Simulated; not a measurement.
**CH4FNOSi: one molecule under many settings**

Aim: run CH4FNOSi under a spread of inputs, and see what each costs and gives.

Program: an electronic-structure code, Gaussian basis. Level of theory: the settings change from run to run. These are calculated values, not measurements.

## 1. The relaxed structure

An earlier PBE0-D4 in a triple-zeta def2 set relaxation fixed the geometry.

SMILES `F[SiH]1NCO1`, 9 atoms, charge 0, spin multiplicity 1.

Atoms are counted from 1 here; the program's logs count them from 0.

Bond lengths: F1–Si2 1.589 Å, Si2–N3 1.704 Å, Si2–O5 1.655 Å, Si2–H6 1.472 Å, N3–C4 1.464 Å, N3–H7 1.004 Å, C4–O5 1.439 Å, C4–H8 1.096 Å, C4–H9 1.094 Å. Angles: F1–Si2–N3 117.6°, F1–Si2–O5 115.1°, F1–Si2–H6 104.3°, N3–Si2–O5 82.2°, N3–Si2–H6 120.6°, O5–Si2–H6 116.7°, Si2–N3–C4 87.9°, Si2–N3–H7 134.9°, C4–N3–H7 120.6°, N3–C4–O5 99.0°, N3–C4–H8 114.1°, N3–C4–H9 113.2°, O5–C4–H8 110.6°, O5–C4–H9 109.3°, H8–C4–H9 110.2°, Si2–O5–C4 90.6°.

## 2. wB97/aug-cc-pVTZ

File in.yaml:

```yaml
crystal:
  periodic: [false, false, false]
  atoms:
    - {symbol: F, position_ang: [-1.383864, -0.054423, -1.912910]}
    - {symbol: Si, position_ang: [-1.044010, 0.170647, -0.376642]}
    - {symbol: N, position_ang: [0.483774, 0.819613, 0.008207]}
    - {symbol: C, position_ang: [0.841681, -0.490940, 0.555094]}
    - {symbol: O, position_ang: [-0.428561, -1.150858, 0.406375]}
    - {symbol: H, position_ang: [-2.270590, 0.759704, 0.184073]}
    - {symbol: H, position_ang: [1.163079, 1.371678, -0.483532]}
    - {symbol: H, position_ang: [1.618183, -1.015129, -0.013290]}
    - {symbol: H, position_ang: [1.108709, -0.456491, 1.615524]}
basis:
  gaussian: {orbitals: aug-cc-pVTZ}
hamiltonian: {xc: {name: wB97}}
output: {forces: true}
```

Launch:

```
> dft run in.yaml --threads 2 --pin off --events-out ev --progress --plain --max-ram 4352MiB
```

Standard output:

```text
Functional definition: wB97
  name "wB97"
  cite "Chai & Head-Gordon, J. Chem. Phys. 128, 084106 (2008) doi:10.1063/1.2834918"
  cite "Becke, J. Chem. Phys. 107, 8554 (1997) doi:10.1063/1.475007"
  parameter omega = 0.4/bohr
  parameter cx1 = 1.13116
  parameter cx2 = -2.74915
  parameter cx3 = 12.0900
  parameter cx4 = -5.71642
  parameter css1 = -2.55352
  parameter css2 = 11.8926
  parameter css3 = -26.9452
  parameter css4 = 17.0927
  parameter cos1 = 3.99051
  parameter cos2 = -17.0066
  parameter cos3 = 1.07292
  parameter cos4 = 8.88211
  # The coefficients of nought are those of the uniform gas.
  exchange = spin_sum(e_x_unif_sr(omega)*poly(b97_u_x, 1, cx1, cx2, cx3, cx4)) + exact_x_lr(omega)
  correlation = spin_sum(e_c_pw_same_spin*poly(b97_u_same, 1, css1, css2, css3, css4))
      + integral(e_c_pw_opposite_spin*poly(b97_u_opposite, 1, cos1, cos2, cos3, cos4))
1417 factors; their error is unknown
648 factors; integrals over basis functions are off by at most 3.8e-5 eV
mean field evaluation 1: about -15231.4869 eV, gradient 6.3e1 eV
mean field evaluation 2: about -15232.3187 eV, gradient 6.2e1 eV
mean field evaluation 4: about -15238.1994 eV, gradient 2.9e0 eV
mean field evaluation 8: about -15238.2184 eV, gradient 1.4e-1 eV
mean field evaluation 16: about -15238.1776 eV, gradient 4.8e-4 eV
mean field -15238.17756098 eV, -559.9926965585 hartree, gradient 1.8e-5 eV, S^2 0.000000; 0 other end points of the search recorded, 0 dependent functions left out
the calculation of the forces begins
reference -15238.17754582 eV, -559.9926960012 hartree; 24, 24 occupied and 302, 302 virtual orbitals, 1417 factors
Total energy: -15238.17754582 eV, -559.9926960012 hartree
Atom 0 at    -1.383864    -0.054423    -1.912910 Å, force    -0.112813    -0.085867    -0.609631 eV/Å
Atom 1 at    -1.044010     0.170647    -0.376642 Å, force    -0.315817     0.302950     0.425982 eV/Å
Atom 2 at     0.483774     0.819613     0.008207 Å, force     0.165009     0.212389    -0.033444 eV/Å
Atom 3 at     0.841681    -0.490940     0.555094 Å, force     0.299921    -0.105439     0.162444 eV/Å
Atom 4 at    -0.428561    -1.150858     0.406375 Å, force    -0.007862    -0.294330     0.095344 eV/Å
Atom 5 at    -2.270590     0.759704     0.184073 Å, force     0.012701    -0.011477    -0.022184 eV/Å
Atom 6 at     1.163079     1.371678    -0.483532 Å, force    -0.018754    -0.035087     0.004450 eV/Å
Atom 7 at     1.618183    -1.015129    -0.013290 Å, force    -0.022655     0.018574     0.005583 eV/Å
Atom 8 at     1.108709    -0.456491     1.615524 Å, force     0.000269    -0.001714    -0.028544 eV/Å
Dipole moment:     0.335186     0.283373     0.054467 e Å
```

It took 35 s on 2 threads of Arm Neoverse N1, shared host; peak memory 0.95 GiB.

Largest force 0.626 eV/Å, dipole 2.12 D.

## 3. RPA/aug-cc-pVTZ

This run has density fitting with def2-universal-jkfit, correlated electrons set to outside_noble_gas.

in.yaml: that of step 2 with these lines changed.

```diff
@@ -13,4 +13,4 @@
 basis:
-  gaussian: {orbitals: aug-cc-pVTZ}
-hamiltonian: {xc: {name: wB97}}
-output: {forces: true}
+  gaussian: {orbitals: aug-cc-pVTZ, fitting: {mean_field: def2-universal-jkfit}}
+hamiltonian: {xc: {name: r2SCAN}}
+correlation: {method: rpa, electrons: outside_noble_gas}
```

Same command.

Standard output:

```text
Functional definition: r2SCAN
  name "r2SCAN"
  cite "Furness, Kaplan, Ning, Perdew & Sun, J. Phys. Chem. Lett. 11, 8208 (2020) doi:10.1021/acs.jpclett.0c02405"
  cite "Furness, Kaplan, Ning, Perdew & Sun, J. Phys. Chem. Lett. 11, 9248 (2020) doi:10.1021/acs.jpclett.0c03077"
  parent r2scan
  parameter k0 = 0.174
  parameter k1 = 0.065
  parameter a1 = 4.9479
  exchange = r2scan_x(k0 = k0, k1 = k1, a1 = a1)
  correlation = r2scan_c
506 factors; integrals over basis functions are off by at most 1.1e0 eV
mean field evaluation 1: about -15224.0203 eV, gradient 8.0e1 eV
mean field evaluation 2: about -15224.0232 eV, gradient 8.0e1 eV
mean field evaluation 4: about -15235.0126 eV, gradient 1.4e1 eV
mean field evaluation 8: about -15235.4195 eV, gradient 3.1e-1 eV
mean field evaluation 16: about -15235.4187 eV, gradient 1.3e-4 eV
mean field -15235.41872396 eV, -559.8913111679 hartree, gradient 9.4e-6 eV, S^2 0.000000; 0 other end points of the search recorded, 0 dependent functions left out
9 core orbitals not correlated: weight in the atoms' cores, before any rotation towards them, 1.000 or more for the frozen orbitals, at most 0.000 for the correlated occupied ones
reference -15185.98102876 eV, -558.0745093795 hartree; 15, 15 occupied and 302, 302 virtual orbitals, 506 factors
Total energy: -15226.47595307 eV, -559.5626703992 hartree
```

It took 30 s on 2 threads of Arm Neoverse N1, shared host; peak memory 0.57 GiB.

## 4. CAM-B3LYP/6-31G

Options: a grid of angular degree 23.

in.yaml: that of step 3 with these lines changed.

```diff
@@ -13,4 +13,3 @@
 basis:
-  gaussian: {orbitals: aug-cc-pVTZ, fitting: {mean_field: def2-universal-jkfit}}
-hamiltonian: {xc: {name: r2SCAN}}
-correlation: {method: rpa, electrons: outside_noble_gas}
+  gaussian: {orbitals: 6-31G, final_grid: {core_spheres: 8, valence_spheres: 7, degree: 23}}
+hamiltonian: {xc: {name: CAM-B3LYP}}
```

The command is unchanged.

Standard output:

```text
Functional definition: CAM-B3LYP
  name "CAM-B3LYP"
  cite "Yanai, Tew & Handy, Chem. Phys. Lett. 393, 51 (2004) doi:10.1016/j.cplett.2004.06.011"
  cite "Iikura, Tsuneda, Yanai & Hirao, J. Chem. Phys. 115, 3540 (2001) doi:10.1063/1.1383587"
  cite "Becke, Phys. Rev. A 38, 3098 (1988) doi:10.1103/PhysRevA.38.3098"
  cite "Lee, Yang & Parr, Phys. Rev. B 37, 785 (1988) doi:10.1103/PhysRevB.37.785"
  cite "Vosko, Wilk & Nusair, Can. J. Phys. 58, 1200 (1980) doi:10.1139/p80-159"
  parameter alpha = 0.19
  parameter beta = 0.46
  parameter omega = 0.33/bohr
  parameter ac = 0.81
  # Exact exchange under (alpha + beta erf(omega r))/r, Becke's under what is left of 1/r.
  exchange = (1 - alpha - beta)*b88_x + beta*b88_x_sr(omega) + alpha*exact_x + beta*exact_x_lr(omega)
  correlation = (1 - ac)*vwn5_c + ac*lyp_c
677 factors; integrals over basis functions are off by at most 1.8e-4 eV
294 factors; integrals over basis functions are off by at most 5.5e-6 eV
mean field evaluation 1: about -15221.7316 eV, gradient 6.0e1 eV
mean field evaluation 2: about -15219.7219 eV, gradient 7.0e1 eV
mean field evaluation 4: about -15228.3678 eV, gradient 2.8e0 eV
mean field evaluation 8: about -15228.5288 eV, gradient 6.4e-2 eV
mean field evaluation 16: about -15228.5288 eV, gradient 4.3e-5 eV
mean field -15228.52879443 eV, -559.6381109276 hartree, gradient 4.3e-5 eV, S^2 0.000000; 0 other end points of the search recorded, 0 dependent functions left out
reference -15228.52889247 eV, -559.6381145306 hartree; 24, 24 occupied and 33, 33 virtual orbitals, 677 factors
Total energy: -15228.52889247 eV, -559.6381145306 hartree
```

Run time: 1.4 s. Hardware: 2 threads of Arm Neoverse N1, shared host.

## 5. revPBE0/STO-3G

Options: D3(BJ) dispersion, high accuracy.

in.yaml: that of step 4 with these lines changed.

```diff
@@ -13,3 +13,4 @@
 basis:
-  gaussian: {orbitals: 6-31G, final_grid: {core_spheres: 8, valence_spheres: 7, degree: 23}}
-hamiltonian: {xc: {name: CAM-B3LYP}}
+  gaussian: {orbitals: STO-3G}
+hamiltonian: {xc: {name: revPBE0}, dispersion: d3bj}
+accuracy: high
```

Same command.

Standard output:

```text
Functional definition: revPBE0
  name "revPBE0"
  cite "Zhang & Yang, Phys. Rev. Lett. 80, 890 (1998) doi:10.1103/PhysRevLett.80.890"
  cite "Adamo & Barone, J. Chem. Phys. 110, 6158 (1999) doi:10.1063/1.478522"
  cite "Perdew, Burke & Ernzerhof, Phys. Rev. Lett. 77, 3865 (1996) doi:10.1103/PhysRevLett.77.3865"
  parameter a = 0.25
  parameter kappa = 1.245
  parameter beta = 0.06672455060314922
  exchange = (1 - a)*pbe_x(kappa = kappa, mu = beta*pi^2/3) + a*exact_x
  correlation = pbe_c(beta = beta)
716 factors; integrals over basis functions are off by at most 1.2e-8 eV
mean field evaluation 1: about -15035.3220 eV, gradient 3.2e1 eV
mean field evaluation 2: about -15036.0747 eV, gradient 3.0e1 eV
mean field evaluation 4: about -15038.7135 eV, gradient 8.5e-1 eV
mean field evaluation 8: about -15038.7082 eV, gradient 2.2e-2 eV
mean field evaluation 16: about -15038.7082 eV, gradient 1.1e-7 eV
mean field -15038.70822985 eV, -552.6623338444 hartree, gradient 2.4e-8 eV, S^2 0.000000; 0 other end points of the search recorded, 0 dependent functions left out
reference -15038.70823185 eV, -552.6623339179 hartree; 24, 24 occupied and 9, 9 virtual orbitals, 716 factors
Total energy: -15039.09471996 eV, -552.6765370941 hartree
```

Run time: 2.4 s. Hardware: 2 threads of Arm Neoverse N1, shared host.

## 6. SPW92/pcseg-2

Options: unrestricted orbitals.

in.yaml: that of step 5 with these lines changed.

```diff
@@ -13,4 +13,5 @@
 basis:
-  gaussian: {orbitals: STO-3G}
-hamiltonian: {xc: {name: revPBE0}, dispersion: d3bj}
-accuracy: high
+  gaussian: {orbitals: pcseg-2}
+magnetization: {spin_polarized: true, initial_magnetization: 0}
+hamiltonian: {xc: {name: SPW92}}
+output: {forces: true}
```

Launched as before.

Standard output:

```text
Functional definition: SPW92
  name "SPW92"
  cite "Dirac, Proc. Camb. Phil. Soc. 26, 376 (1930) doi:10.1017/S0305004100016108"
  cite "Slater, Phys. Rev. 81, 385 (1951) doi:10.1103/PhysRev.81.385"
  cite "Perdew & Wang, Phys. Rev. B 45, 13244 (1992) doi:10.1103/PhysRevB.45.13244"
  exchange = slater_x
  correlation = pw_c
1087 factors; their error is unknown
mean field evaluation 1: about -15141.4244 eV, gradient 6.0e1 eV
mean field evaluation 2: about -15093.6941 eV, gradient 1.2e2 eV
mean field evaluation 4: about -15154.3331 eV, gradient 1.2e1 eV
mean field evaluation 8: about -15154.7663 eV, gradient 9.5e-2 eV
mean field evaluation 16: about -15154.7070 eV, gradient 2.4e-4 eV
mean field -15154.70696423 eV, -556.9252087061 hartree, gradient 2.5e-5 eV, S^2 0.000000; 0 other end points of the search recorded, 0 dependent functions left out
the calculation of the forces begins
reference -15154.70700894 eV, -556.9252103493 hartree; 24, 24 occupied and 186, 186 virtual orbitals, 1087 factors
Total energy: -15154.70700894 eV, -556.9252103493 hartree
Atom 0 at    -1.383864    -0.054423    -1.912910 Å, force     0.013180     0.009687     0.041061 eV/Å
Atom 1 at    -1.044010     0.170647    -0.376642 Å, force     0.160705    -0.038917    -0.048507 eV/Å
Atom 2 at     0.483774     0.819613     0.008207 Å, force    -0.268667    -0.481935     0.224865 eV/Å
Atom 3 at     0.841681    -0.490940     0.555094 Å, force    -0.459937     0.260397    -0.229953 eV/Å
Atom 4 at    -0.428561    -1.150858     0.406375 Å, force     0.088581     0.011626     0.025230 eV/Å
Atom 5 at    -2.270590     0.759704     0.184073 Å, force    -0.174957     0.068906     0.055008 eV/Å
Atom 6 at     1.163079     1.371678    -0.483532 Å, force     0.333869     0.318245    -0.225975 eV/Å
Atom 7 at     1.618183    -1.015129    -0.013290 Å, force     0.245571    -0.156787    -0.177730 eV/Å
Atom 8 at     1.108709    -0.456491     1.615524 Å, force     0.061655     0.008779     0.336000 eV/Å
Dipole moment:     0.352492     0.281279     0.057743 e Å
```

It took 4.8 s on 2 threads of Arm Neoverse N1, shared host; peak memory 0.27 GiB.

Largest force 0.596 eV/Å, dipole 2.18 D, ⟨S²⟩ 0.000.

(Part 1 of 2 ends here.)
